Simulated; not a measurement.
# CH₄B₂O: single points with varied inputs

How do the results and run time of CH₄B₂O respond when the settings are drawn wide?

Method: the settings change from run to run; program: unnamed code, Gaussian basis.

### 1 The relaxed structure

An earlier PBE0-D4 in a triple-zeta def2 set relaxation fixed the geometry.

SMILES `B1CBO1`, 8 atoms, charge 0, spin multiplicity 1.

Atoms are counted from 1 here; the program's logs count them from 0.

Bond lengths: B1–C2 1.572 Å, B1–O4 1.394 Å, B1–H5 1.193 Å, C2–B3 1.572 Å, C2–H6 1.086 Å, C2–H7 1.095 Å, B3–O4 1.394 Å, B3–H8 1.193 Å. Angles: C2–B1–O4 98.1°, C2–B1–H5 138.1°, O4–B1–H5 123.1°, B1–C2–B3 73.3°, B1–C2–H6 125.8°, B1–C2–H7 108.0°, B3–C2–H6 125.8°, B3–C2–H7 108.0°, H6–C2–H7 110.5°, C2–B3–O4 98.1°, C2–B3–H8 138.1°, O4–B3–H8 123.1°, B1–O4–B3 84.6°.

### 2 B97/def2-TZVPD

Set apart from the defaults: a point charge of 0.50 e beside it, high accuracy.

in.yaml

```yaml
crystal:
  periodic: [false, false, false]
  atoms:
    - {symbol: B, position_ang: [-0.540952, 0.624775, -0.609893]}
    - {symbol: C, position_ang: [0.677745, 0.339026, 0.340659]}
    - {symbol: B, position_ang: [-0.121778, -1.008125, 0.212720]}
    - {symbol: O, position_ang: [-0.852872, -0.695233, -0.932415]}
    - {symbol: H, position_ang: [-1.227169, 1.550772, -0.919472]}
    - {symbol: H, position_ang: [0.897508, 0.861811, 1.266413]}
    - {symbol: H, position_ang: [1.578257, 0.258686, -0.277688]}
    - {symbol: H, position_ang: [-0.318539, -1.988810, 0.863677]}
basis:
  gaussian: {orbitals: def2-TZVPD, point_charges: [{charge: 0.50, position_ang: [4.356, 0.699, 0.236]}]}
hamiltonian: {xc: {name: B97}}
accuracy: high
```

Started as:

```
dft run in.yaml --threads 2 --pin off --events-out ev --progress --plain --max-ram 4352MiB
```

The log of the run:

```text
Functional definition: B97
  name "B97"
  cite "Becke, J. Chem. Phys. 107, 8554 (1997) doi:10.1063/1.475007"
  parameter cx = 0.1943
  parameter cx0 = 0.8094
  parameter cx1 = 0.5073
  parameter cx2 = 0.7481
  parameter css0 = 0.1737
  parameter css1 = 2.3487
  parameter css2 = -2.4868
  parameter cos0 = 0.9454
  parameter cos1 = 0.7471
  parameter cos2 = -4.5961
  exchange = spin_sum(e_x_unif_s*poly(b97_u_x, cx0, cx1, cx2)) + cx*exact_x
  correlation = spin_sum(e_c_pw_same_spin*poly(b97_u_same, css0, css1, css2))
      + integral(e_c_pw_opposite_spin*poly(b97_u_opposite, cos0, cos1, cos2))
3039 factors; integrals over basis functions are off by at most 3.9e-9 eV
mean field evaluation 1: about -4495.2277 eV, gradient 6.4e1 eV
mean field evaluation 2: about -4486.4039 eV, gradient 8.9e1 eV
mean field evaluation 4: about -4503.3589 eV, gradient 6.3e0 eV
mean field evaluation 8: about -4503.4418 eV, gradient 7.2e-2 eV
mean field evaluation 16: about -4503.4418 eV, gradient 1.4e-5 eV
mean field -4503.44184474 eV, -165.4984352516 hartree, gradient 8.4e-8 eV, S^2 0.000000; 0 other end points of the search recorded, 0 dependent functions left out
reference -4503.44184765 eV, -165.4984353587 hartree; 14, 14 occupied and 173, 173 virtual orbitals, 3039 factors
Total energy: -4503.44184765 eV, -165.4984353587 hartree
```

Run time: 25 s. Hardware: 2 threads of Arm Neoverse V1, shared host; peak memory 1 GiB.

### 3 r2SCAN50/cc-pVTZ

Set apart from the defaults: charge -1, multiplicity 2, coordinates scaled by 0.92, D4 dispersion.

in.yaml

```yaml
crystal:
  periodic: [false, false, false]
  atoms:
    - {symbol: B, position_ang: [-0.497676, 0.574793, -0.561101]}
    - {symbol: C, position_ang: [0.623525, 0.311904, 0.313406]}
    - {symbol: B, position_ang: [-0.112035, -0.927475, 0.195702]}
    - {symbol: O, position_ang: [-0.784642, -0.639614, -0.857822]}
    - {symbol: H, position_ang: [-1.128995, 1.426710, -0.845914]}
    - {symbol: H, position_ang: [0.825707, 0.792866, 1.165100]}
    - {symbol: H, position_ang: [1.451996, 0.237991, -0.255473]}
    - {symbol: H, position_ang: [-0.293056, -1.829705, 0.794583]}
basis:
  gaussian: {orbitals: cc-pVTZ}
total_charge: -1
magnetization: {spin_polarized: true, initial_magnetization: 1}
hamiltonian: {xc: {name: r2SCAN50}, dispersion: d4}
output: {forces: true}
```

The command is unchanged.

The log of the run, shortened:

```text
Functional definition: r2SCAN50
  name "r2SCAN50"
  cite "Bursch, Neugebauer, Ehlert & Grimme, J. Chem. Phys. 156, 134105 (2022) doi:10.1063/5.0086040"
  cite "Furness, Kaplan, Ning, Perdew & Sun, J. Phys. Chem. Lett. 11, 8208 (2020) doi:10.1021/acs.jpclett.0c02405"
  cite "Furness, Kaplan, Ning, Perdew & Sun, J. Phys. Chem. Lett. 11, 9248 (2020) doi:10.1021/acs.jpclett.0c03077"
  parent r2scan
[...]
1098 factors; their error is unknown
[...]
mean field -4497.91507361 eV, -165.2953301587 hartree, gradient 3.0e-8 eV, S^2 0.760241; 2 other end points of the search recorded, 0 dependent functions left out
[...]
reference -4497.91508169 eV, -165.2953304556 hartree; 15, 14 occupied and 161, 162 virtual orbitals, 1098 factors
Total energy: -4497.95891574 eV, -165.2969413275 hartree
Atom 0 at    -0.497676     0.574793    -0.561101 Å, force     0.123817     5.080058    -2.474941 eV/Å
Atom 1 at     0.623525     0.311904     0.313406 Å, force     1.086098     1.745945     2.912294 eV/Å
Atom 2 at    -0.112035    -0.927475     0.195702 Å, force     2.572857    -4.460220     2.331201 eV/Å
Atom 3 at    -0.784642    -0.639614    -0.857822 Å, force    -5.279710    -3.802712    -4.858098 eV/Å
Atom 4 at    -1.128995     1.426710    -0.845914 Å, force    -1.714799     2.548477    -0.809289 eV/Å
Atom 5 at     0.825707     0.792866     1.165100 Å, force     0.792709     1.781564     3.132500 eV/Å
Atom 6 at     1.451996     0.237991    -0.255473 Å, force     2.812500    -0.294342    -2.017425 eV/Å
Atom 7 at    -0.293056    -1.829705     0.794583 Å, force    -0.393473    -2.598770     1.783759 eV/Å
Dipole moment:     0.036709     0.136613     0.252474 e Å
```

It took 46 s on 2 threads of Arm Neoverse V1, shared host; peak memory 0.64 GiB.

Largest force 8.120 eV/Å, ⟨S²⟩ 0.760.

### 4 B3LYP5/def2-TZVPP

Options: a grid of angular degree 23, relativity set to scalar, high accuracy.

in.yaml

```yaml
crystal:
  periodic: [false, false, false]
  atoms:
    - {symbol: B, position_ang: [-0.540952, 0.624775, -0.609893]}
    - {symbol: C, position_ang: [0.677745, 0.339026, 0.340659]}
    - {symbol: B, position_ang: [-0.121778, -1.008125, 0.212720]}
    - {symbol: O, position_ang: [-0.852872, -0.695233, -0.932415]}
    - {symbol: H, position_ang: [-1.227169, 1.550772, -0.919472]}
    - {symbol: H, position_ang: [0.897508, 0.861811, 1.266413]}
    - {symbol: H, position_ang: [1.578257, 0.258686, -0.277688]}
    - {symbol: H, position_ang: [-0.318539, -1.988810, 0.863677]}
basis:
  gaussian: {orbitals: def2-TZVPP, final_grid: {core_spheres: 8, valence_spheres: 7, degree: 23}}
hamiltonian: {xc: {name: B3LYP5}, pseudopotentials: {relativity: scalar}}
accuracy: high
output: {forces: true}
```

Launched as before.

The log of the run, shortened:

```text
Functional definition: B3LYP5
  name "B3LYP5"
  cite "Stephens, Devlin, Chabalowski & Frisch, J. Phys. Chem. 98, 11623 (1994) doi:10.1021/j100096a001"
  cite "Becke, Phys. Rev. A 38, 3098 (1988) doi:10.1103/PhysRevA.38.3098"
  cite "Lee, Yang & Parr, Phys. Rev. B 37, 785 (1988) doi:10.1103/PhysRevB.37.785"
  cite "Vosko, Wilk & Nusair, Can. J. Phys. 58, 1200 (1980) doi:10.1139/p80-159"
[...]
3140 factors; integrals over basis functions are off by at most 3.6e-9 eV
[...]
mean field -4504.44066501 eV, -165.5351412197 hartree, gradient 1.5e-8 eV, S^2 0.000000; 0 other end points of the search recorded, 0 dependent functions left out
[...]
reference -4504.44070581 eV, -165.5351427190 hartree; 14, 14 occupied and 166, 166 virtual orbitals, 3140 factors
Total energy: -4504.44070581 eV, -165.5351427190 hartree
Relativity: scalar
Atom 0 at    -0.540952     0.624775    -0.609893 Å, force    -0.135512     0.331628    -0.130692 eV/Å
Atom 1 at     0.677745     0.339026     0.340659 Å, force     0.097944     0.026631     0.002953 eV/Å
Atom 2 at    -0.121778    -1.008125     0.212720 Å, force     0.032652    -0.323458     0.199323 eV/Å
Atom 3 at    -0.852872    -0.695233    -0.932415 Å, force    -0.071359    -0.048493    -0.059899 eV/Å
Atom 4 at    -1.227169     1.550772    -0.919472 Å, force     0.069115    -0.088094     0.031580 eV/Å
Atom 5 at     0.897508     0.861811     1.266413 Å, force    -0.008935    -0.021615    -0.038354 eV/Å
Atom 6 at     1.578257     0.258686    -0.277688 Å, force    -0.005657     0.026989     0.056457 eV/Å
Atom 7 at    -0.318539    -1.988810     0.863677 Å, force     0.021752     0.096413    -0.061369 eV/Å
Dipole moment:     0.186520     0.110818     0.124932 e Å
```

Wall time 13 s (2 threads of Arm Neoverse V1, shared host); peak memory 0.81 GiB.

Largest force 0.381 eV/Å, dipole 1.20 D.

### 5 CCSD/cc-pVDZ

This run has atoms shaken by 0.08 Å, relativity set to scalar, correlated electrons set to all, high accuracy.

in.yaml

```yaml
crystal:
  periodic: [false, false, false]
  atoms:
    - {symbol: B, position_ang: [-0.423813, 0.594453, -0.464041]}
    - {symbol: C, position_ang: [0.764026, 0.446408, 0.304362]}
    - {symbol: B, position_ang: [-0.099469, -0.938551, 0.182096]}
    - {symbol: O, position_ang: [-0.846335, -0.677301, -0.973880]}
    - {symbol: H, position_ang: [-1.194380, 1.582839, -0.890704]}
    - {symbol: H, position_ang: [0.774310, 0.883735, 1.147285]}
    - {symbol: H, position_ang: [1.591694, 0.294903, -0.288613]}
    - {symbol: H, position_ang: [-0.287063, -2.000735, 0.740813]}
basis:
  gaussian: {orbitals: cc-pVDZ}
hamiltonian: {xc: {name: HF}, pseudopotentials: {relativity: scalar}}
correlation: {method: ccsd, electrons: all}
accuracy: high
```

Same command.

The log of the run, shortened:

```text
Functional definition: HF
  name "HF"
  cite "Fock, Z. Phys. 61, 126 (1930) doi:10.1007/BF01340294"
  parent pbe
[...]
1768 factors; integrals over basis functions are off by at most 3.4e-9 eV
[...]
mean field -4476.23073624 eV, -164.4984454585 hartree, gradient 1.6e-8 eV, S^2 0.000000; 0 other end points of the search recorded, 0 dependent functions left out
reference -4476.23073624 eV, -164.4984454585 hartree; 14, 14 occupied and 62, 62 virtual orbitals, 1768 factors
second order -13.53193774 eV of doubles, -0.00000000 eV of singles
cycle   1  -13.86725082 eV  change   -3.4e-1 eV  update   9.9e-2
[...]
cycle  22  -14.35685592 eV  change   4.1e-10 eV  update   2.1e-9
Total energy: -4490.58759216 eV, -165.0260501822 hartree
Relativity: scalar
```

Run time: 7 s. Hardware: 2 threads of Arm Neoverse V1, shared host; peak memory 0.44 GiB.

T1 0.014.

### 6 BLYP/def2-mTZVPP

This run has multiplicity 3, atoms shaken by 0.03 Å, a point charge of -1.00 e beside it, relativity set to none, high accuracy.

in.yaml

```yaml
crystal:
  periodic: [false, false, false]
  atoms:
    - {symbol: B, position_ang: [-0.577151, 0.625278, -0.607487]}
    - {symbol: C, position_ang: [0.645858, 0.346190, 0.324242]}
    - {symbol: B, position_ang: [-0.097523, -1.016163, 0.210038]}
    - {symbol: O, position_ang: [-0.803685, -0.673372, -0.921634]}
    - {symbol: H, position_ang: [-1.262888, 1.543065, -0.929649]}
    - {symbol: H, position_ang: [0.913440, 0.871039, 1.259894]}
    - {symbol: H, position_ang: [1.618905, 0.245342, -0.251166]}
    - {symbol: H, position_ang: [-0.323283, -1.993145, 0.883152]}
basis:
  gaussian: {orbitals: def2-mTZVPP, point_charges: [{charge: -1.00, position_ang: [6.492, 0.205, -0.858]}]}
magnetization: {spin_polarized: true, initial_magnetization: 2}
hamiltonian: {xc: {name: BLYP}, pseudopotentials: {relativity: none}}
accuracy: high
output: {forces: true}
```

The command is unchanged.

The log of the run, shortened:

```text
Functional definition: BLYP
  name "BLYP"
  cite "Becke, Phys. Rev. A 38, 3098 (1988) doi:10.1103/PhysRevA.38.3098"
  cite "Lee, Yang & Parr, Phys. Rev. B 37, 785 (1988) doi:10.1103/PhysRevB.37.785"
[...]
2204 factors; integrals over basis functions are off by at most 3.5e-9 eV
[...]
mean field -4497.56770556 eV, -165.2825646186 hartree, gradient 2.0e-8 eV, S^2 2.006313; 8 other end points of the search recorded, 0 dependent functions left out
[...]
reference -4497.56775983 eV, -165.2825666129 hartree; 15, 13 occupied and 86, 88 virtual orbitals, 2204 factors
Total energy: -4497.56775983 eV, -165.2825666129 hartree
Atom 0 at    -0.577151     0.625278    -0.607487 Å, force    -0.407216     0.143471    -1.923978 eV/Å
Atom 1 at     0.645858     0.346190     0.324242 Å, force     3.891380     2.853207     3.707844 eV/Å
Atom 2 at    -0.097523    -1.016163     0.210038 Å, force    -0.102955    -2.378696    -1.353920 eV/Å
Atom 3 at    -0.803685    -0.673372    -0.921634 Å, force    -3.373097    -1.411802    -0.620690 eV/Å
Atom 4 at    -1.262888     1.543065    -0.929649 Å, force     0.397383     0.738019    -0.168647 eV/Å
Atom 5 at     0.913440     0.871039     1.259894 Å, force    -0.305357    -0.048435    -0.244580 eV/Å
Atom 6 at     1.618905     0.245342    -0.251166 Å, force    -0.712303     0.038394     0.298585 eV/Å
Atom 7 at    -0.323283    -1.993145     0.883152 Å, force     0.671359     0.051239     0.282722 eV/Å
Dipole moment:     0.416734     0.278456     0.318994 e Å
```

Run time: 20 s. Hardware: 2 threads of Arm Neoverse V1, shared host; peak memory 0.35 GiB.

Largest force 6.085 eV/Å, dipole 2.85 D, ⟨S²⟩ 2.006.

(Part 1 of 2 ends here.)
